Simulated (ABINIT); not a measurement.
Set up this calculation in ABINIT 10.8.3 (patched build), as the native input.

```
Task                                            : single point
Functional                                      : PBE
Potentials or basis                             : JTH PAW PBE v2.0
Cutoff                                          : 626 eV
k mesh                                          : 9 × 9 × 9
Occupations                                     : fermi-dirac, width 0.05 eV
Spin                                            : collinear spin, ferromagnetic start
Starting moments                                : [7.0, 0.0] μB
Fine-grid cutoff                                : 1224.51 eV
Exchange and correlation inside the PAW spheres : full angular mesh (pawxcdev 0, this build's default; the released program takes 1)
```

The structure of GdO lies in POSCAR:

```
GdO
1.0
    0.0000000000      2.7000000000      2.7000000000
    2.7000000000      0.0000000000      2.7000000000
    2.7000000000      2.7000000000      0.0000000000
Gd O
1 1
Direct
    0.0000000000      0.0000000000      0.0000000000  Gd
    0.7500000000      0.7500000000      0.7500000000  O
```

The input as run:

run.abi

```
# Pseudopotentials
pp_dirpath "./"
pseudos "Gd.GGA_PBE-JTH.xml, O.GGA_PBE-JTH.xml"

# Structure
structure "poscar:POSCAR"
natom 2

# Plane-wave basis
ecut 23.0
pawecutdg 45.0

# k points
kptopt 1
ngkpt 9 9 9
nshiftk 1
shiftk 0.0 0.0 0.0

# Exchange and correlation
ixc 11

# Bands and occupations
nband 21
occopt 3
tsmear 0.05 eV

# Spin
nsppol 2
spinat
     0.0000000000     0.0000000000     7.0000000000
     0.0000000000     0.0000000000     0.0000000000

# SCF cycle
nstep 100
tolvrs 1.0e-9

# Output
iomode 3
prtwf 0
prtden 0
prteig 0
prtebands 0
enunit 1
```

Potentials or basis: JTH PAW PBE v2.0.

The run is started by

```console
$ abinit run.abi > log 2>&1
```

Results of the run:

- Pressure: -0.9 GPa
- Band gap on the k mesh: none (metal or under the smearing width)
- Net moment: -0.04 μB per cell
- Site moments: Gd -0.44; O +0.03 μB
- Valence electrons inside the program's atomic spheres: Gd 15.58; O 4.53

Caveat: spin-orbit coupling is left out, which moves the levels of the heavy elements; the moment fell far below its start of 7 μB, so a state of higher moment may lie lower in energy; without U or exact exchange the f levels are misplaced, which can close gaps and shift moments and volumes.

Run time: 4.3 min on 1 thread of Arm Neoverse V1, with other jobs on the host, peak memory 0.21 GiB.
